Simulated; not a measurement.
# YN: response to strain

Aim: deform YN (equal xx and yy strain of +1 %) and compute stress, forces and field gradients with LAPW, PAW and all-electron datasets made for the crystal.

Method: DFT PBE, scalar-relativistic.

## 1. The starting structure

It takes space group Fm-3m (No. 225, cubic). The conventional cell has a = 4.877 Å, b = 4.877 Å, c = 4.877 Å, α = 90.00°, β = 90.00°, γ = 90.00°. Y (site symmetry m-3m) is surrounded by 6 N at 2.44 Å. N (site symmetry m-3m) has 6 Y at 2.44 Å as nearest neighbours.

As a file:

```
CELL_PARAMETERS angstrom
0.00000 2.43850 2.43850
2.43850 0.00000 2.43850
2.43850 2.43850 0.00000
ATOMIC_POSITIONS crystal
Y 0.00000 0.00000 0.00000
N 0.50000 0.50000 0.50000
```

Atoms are numbered in the order of the input: Y1, N2.

## 2. The deformed structure

Space group Fm-3m before, I4/mmm after.

## 3. Full-potential LAPW

Input file input.yaml:

```yaml
crystal:
  lattice:
    - [0.0, 2.462885, 2.4385]
    - [2.462885, 0.0, 2.4385]
    - [2.462885, 2.462885, 0.0]
  atoms:
    - { symbol: "Y", position: [0.0, 0.0, 0.0] }
    - { symbol: "N", position: [0.5, 0.5, 0.5] }
kpoints:
  mp_grid: { grid: [9, 9, 9] }
  band_path:
    path:
      - [0.0, 0.0, 0.0]
      - [0.0, 0.5, 0.5]
      - [0.25, 0.75, 0.5]
      - [0.0, 0.5, 0.0]
      - [0.0, 0.0, 0.0]
      - [0.5, 0.5, 0.0]
      - [0.3775125, 0.6224875, 0.0]
      - [-0.3775125, 0.3775125, 0.0]
      - [0.0, 0.0, 0.0]
    npoints: 5
scf:
  occupations: { method: fermi_dirac, width: 0.03 }
hamiltonian:
  xc: pbe
  pseudopotentials: { kind: all_electron, lapw: { basis_error: 0.0005 } }
output:
  forces: true
  stress: true
  eigenvalues: true
```

Launch:

```sh
$ dft run input.yaml --threads 1 --pin off --max-ram 3072MiB --backend cpu --events-out ev --progress --plain --runs-dir out
```

The program printed, cut to the lines that bear on the results:

```text
LAPW: plane waves up to 8.332 Å⁻¹, error target 5.0e-4 eV per atom; small_component_spin mean_spin; N in spheres of 1.134 Å, 7 of its electrons in bands, Dirac shells []; Y in spheres of 1.305 Å, 29 of its electrons in bands, Dirac shells []
[...]
Pseudopotentials: kind: all_electron
Pseudopotential: Y, LAPW, valence charge 29, Koelling and Harmon's equation, gaussian nucleus
Pseudopotential: N, LAPW, valence charge 7, Koelling and Harmon's equation, gaussian nucleus
Functional definition: PBE
[...]
Crystal: 2 atoms, lattice volume = 29.583 Å³
Basis set: ecut = 264.5222462334659 eV, 283 PW (Γ), exchange–correlation at level 2
Bands: 22, of which v1, the nominal top of the filled ones, is band 18 counted from 1 (17 counted from 0)
Symmetry: 16 space group operations
Space group: I4/mmm (ITA 139), of the structure as read, at distance tolerance 3.1e-5 Å
k-points: 75 of 729
[...]
SCF iter   1: F=—  HF=-93615.242070 eV  |F-HF|=—  |Δ(HF+E_count)|=         —  Δρ=1.09e-1  dr2=5.24e0  ethr=1.46e-2  ⟨swp⟩=2.0  Hψ=10968  notcnv=0
[...]
the basis was enlarged: its passes take 183.3 KiB over the memory plan, 1 of 1 planned eigensolver slots
[...]
SCF iter   9: F=-93612.858887 eV  HF=-93612.858887 eV  |F-HF|=3.78e-10  |Δ(HF+E_count)|=   3.07e-8  Δρ=7.01e-7  dr2=1.50e-10  ethr=3.49e-10  ⟨swp⟩=2.7  Hψ=5096  notcnv=0
[...]
NSCF: frozen V_eff on 41 k-points
SCF converged after 9 iterations
Free energy (F): -93612.858887 eV
[...]
E sigma→0 (E₀):  -93612.858864 eV
Entropy (-TS):   -0.000047 eV (-0.023 meV/atom)
Fermi energy:    13.583675 eV
[...]
--- Forces (eV/Å), atoms counted from 1 ---
  atom   1  Y     -0.00000000     0.00000000     0.00000000
  atom   2  N      0.00000000    -0.00000000    -0.00000000
[...]
--- Stress (GPa, compression-positive) ---
       -1.030008       0.000000       0.000000
        0.000000      -1.030008      -0.000000
        0.000000      -0.000000       1.285816
  P = ⅓ Tr σ = -0.2581 GPa (-2.581 kbar)
--- Band table (eV; the first three rows and the last of 75) ---
  k-point 0: bands = ["-361.3354", "-347.8790", "-265.5882", "-265.5882", "-265.5848", "-130.2035", "-130.2010", "-130.2010", "-130.1953", "-130.1918", "-27.3954", "-7.0624", "-7.0624", "-7.0537", "0.6005", "13.4429", "13.4429", "13.4853", "16.5517", "16.5517", "16.6372", "17.4980"]
[...]
```

Run time: 12 s. Hardware: 1 thread of Intel Xeon Platinum 8488C (Sapphire Rapids), shared host; peak memory 0.4 GiB.

This run gives: pressure -0.26 GPa; gap 0.16 eV, indirect from Γ to M.

## 4. PAW with frozen cores

Input file input.yaml:

```yaml
crystal:
  lattice:
    - [0.0, 2.462885, 2.4385]
    - [2.462885, 0.0, 2.4385]
    - [2.462885, 2.462885, 0.0]
  atoms:
    - { symbol: "Y", position: [0.0, 0.0, 0.0] }
    - { symbol: "N", position: [0.5, 0.5, 0.5] }
kpoints:
  mp_grid: { grid: [9, 9, 9] }
scf:
  occupations: { method: fermi_dirac, width: 0.03 }
hamiltonian:
  xc: pbe
  pseudopotentials: { kind: paw }
output:
  forces: true
  stress: true
  eigenvalues: true
  efg: { contact_densities: true }
```

Launch:

```sh
$ dft run input.yaml --threads 1 --pin off --max-ram 3072MiB --backend cpu --events-out ev --progress --plain --runs-dir out
```

The program printed, cut to the lines that bear on the results:

```text
Y: output.efg is read without spin–orbit coupling, which moves field gradients at and beside such atoms by some per cent and up to a factor of two; PAW files take it under magnetization.noncollinear and magnetization.spin_orbit
[...]
Pseudopotentials: kind: paw
Pseudopotential: Y, paw, valence charge 11, recommended cutoff 420 eV (normal)
Pseudopotential: N, paw, valence charge 5, recommended cutoff 420 eV (normal)
[... 1 set-up line as earlier in the session ...]
[...]
Crystal: 2 atoms, lattice volume = 29.583 Å³
Basis set: ecut = 420 eV, 553 PW (Γ), exchange–correlation on 48×48×48 points (8 copies of the dense FFT grid, shifted against one another)
Bands: 12, of which v1, the nominal top of the filled ones, is band 8 counted from 1 (7 counted from 0)
[... 2 set-up lines as earlier in the session ...]
k-points: 75 of 729
[...]
Fermi energy:    11.925373 eV
[...]
--- Forces (eV/Å), atoms counted from 1 ---
  atom   1  Y     -0.00000000     0.00000000     0.00000000
  atom   2  N      0.00000000    -0.00000000    -0.00000000
[...]
--- Stress (GPa, compression-positive) ---
       -1.060148       0.000000       0.000000
        0.000000      -1.060148       0.000000
        0.000000       0.000000       1.256018
  P = ⅓ Tr σ = -0.2881 GPa (-2.881 kbar)
--- PAW observables at the nuclei: V_zz in 10²¹ V/m², potentials from the cell's mean, atoms counted from 1 ---
  atom   1  Y  V_zz =    -1.464560   η = 0.0000   by run symmetry: allowed
            electrostatic potential = -5719.186834 V   contact ρ = 443891.817673 e/Å³
  atom   2  N  V_zz =    -0.310910   η = 0.0000   by run symmetry: allowed
            electrostatic potential = -520.476708 V   contact ρ = 1415.558534 e/Å³
--- Band table (eV; the first three rows and the last of 75) ---
  k-point 0: bands = ["-29.0547", "-8.7215", "-8.7215", "-8.7126", "-1.0607", "11.7837", "11.7837", "11.8262", "14.8941", "14.8941", "14.9795", "15.8338"]
[...]
```

It took 2.1 s on 1 thread of Intel Xeon Platinum 8488C (Sapphire Rapids), shared host; peak memory 0.38 GiB.

Read from it: pressure -0.29 GPa; gap on the k mesh 0.23 eV (an odd mesh misses the zone boundary); Vzz Y1 -1.46 (η = 0.00), N2 -0.31 (η = 0.00) (10²¹ V/m²).

## 5. Datasets made for this crystal

input.yaml: that of step 4 with these lines changed.

```diff
@@ -14,3 +14,3 @@
   xc: pbe
-  pseudopotentials: { kind: paw }
+  pseudopotentials: { kind: all_electron, datasets: crystal }
 output:
```

Launch:

```sh
$ dft run input.yaml --threads 1 --pin off --max-ram 3072MiB --backend cpu --events-out ev --progress --plain --runs-dir out
```

The program printed, cut to the lines that bear on the results:

```text
[...]
Y: output.efg is read without spin–orbit coupling, which moves field gradients at and beside such atoms by some per cent and up to a factor of two; PAW files take it under magnetization.noncollinear and magnetization.spin_orbit
[...]
[... 1 set-up line as earlier in the session ...]
Pseudopotential: Y, paw, valence charge 11, recommended cutoff 260 eV (normal), Koelling and Harmon's equation, gaussian nucleus
Pseudopotential: N, paw, valence charge 5, recommended cutoff 260 eV (normal), Koelling and Harmon's equation, gaussian nucleus
[... 1 set-up line as earlier in the session ...]
[...]
Crystal: 2 atoms, lattice volume = 29.583 Å³
Basis set: ecut = 260 eV, 283 PW (Γ), exchange–correlation on 40×40×40 points (8 copies of the dense FFT grid, shifted against one another)
Bands: 12, of which v1, the nominal top of the filled ones, is band 8 counted from 1 (7 counted from 0)
[... 1 set-up line as earlier in the session ...]
[...]
--- Forces (eV/Å), atoms counted from 1 ---
  atom   1  Y     -0.00000000     0.00000000    -0.00000000
  atom   2  N      0.00000000     0.00000000    -0.00000000
[...]
--- Stress (GPa, compression-positive) ---
       -1.029810       0.000000       0.000000
        0.000000      -1.029810      -0.000000
        0.000000      -0.000000       1.286491
  P = ⅓ Tr σ = -0.2577 GPa (-2.577 kbar)
--- PAW observables at the nuclei: V_zz in 10²¹ V/m², potentials from the cell's mean, atoms counted from 1 ---
  atom   1  Y  V_zz =    -1.436885   η = 0.0000   by run symmetry: allowed
            electrostatic potential = -5719.091798 V   contact ρ = 443960.747410 e/Å³
  atom   2  N  V_zz =    -0.310186   η = 0.0000   by run symmetry: allowed
            electrostatic potential = -520.542695 V   contact ρ = 1415.818516 e/Å³
--- Band table (eV; the first three rows and the last of 75) ---
  k-point 0: bands = ["-27.3957", "-7.0626", "-7.0626", "-7.0539", "0.6005", "13.4428", "13.4428", "13.4852", "16.5515", "16.5515"]
[...]
```

It took 5.6 s on 1 thread of Intel Xeon Platinum 8488C (Sapphire Rapids), shared host; peak memory 0.43 GiB.

Result: pressure -0.26 GPa; gap on the k mesh 0.22 eV (an odd mesh misses the zone boundary); Vzz Y1 -1.44 (η = 0.00), N2 -0.31 (η = 0.00) (10²¹ V/m²).

## 6. Stress and forces compared

Stress (GPa, compression positive):

```
          method     xx     yy    zz    yz    xz    xy
            LAPW  -1.03  -1.03  1.29  0.00  0.00  0.00
             PAW  -1.06  -1.06  1.26  0.00  0.00  0.00
crystal datasets  -1.03  -1.03  1.29  0.00  0.00  0.00
```

```
          method  pressure (GPa)  gap on the k mesh (eV)  Vzz Y1 (10²¹ V/m²)  Vzz N2 (10²¹ V/m²)  SCF cycles, all passes
            LAPW           -0.26                    0.22                   –                   –                       9
             PAW           -0.29                    0.23               -1.46               -0.31                       6
crystal datasets           -0.26                    0.22               -1.44               -0.31                       9
```

## 7. What came out

| quantity | value |
| --- | --- |
| pressure | LAPW -0.26, PAW -0.29, crystal datasets -0.26 GPa |
| largest shear or deviatoric stress (LAPW) | 1.54 GPa |

What this shows: The largest part of the stress beyond the pressure is 1.54 GPa in size, in the zz component; the atoms are carried along and not relaxed. No run of the undeformed cell stands beside it, so the pressure holds what the given cell had before the change. PAW: stress within 0.03 GPa of LAPW. Crystal datasets: stress within 0.01 GPa of LAPW.
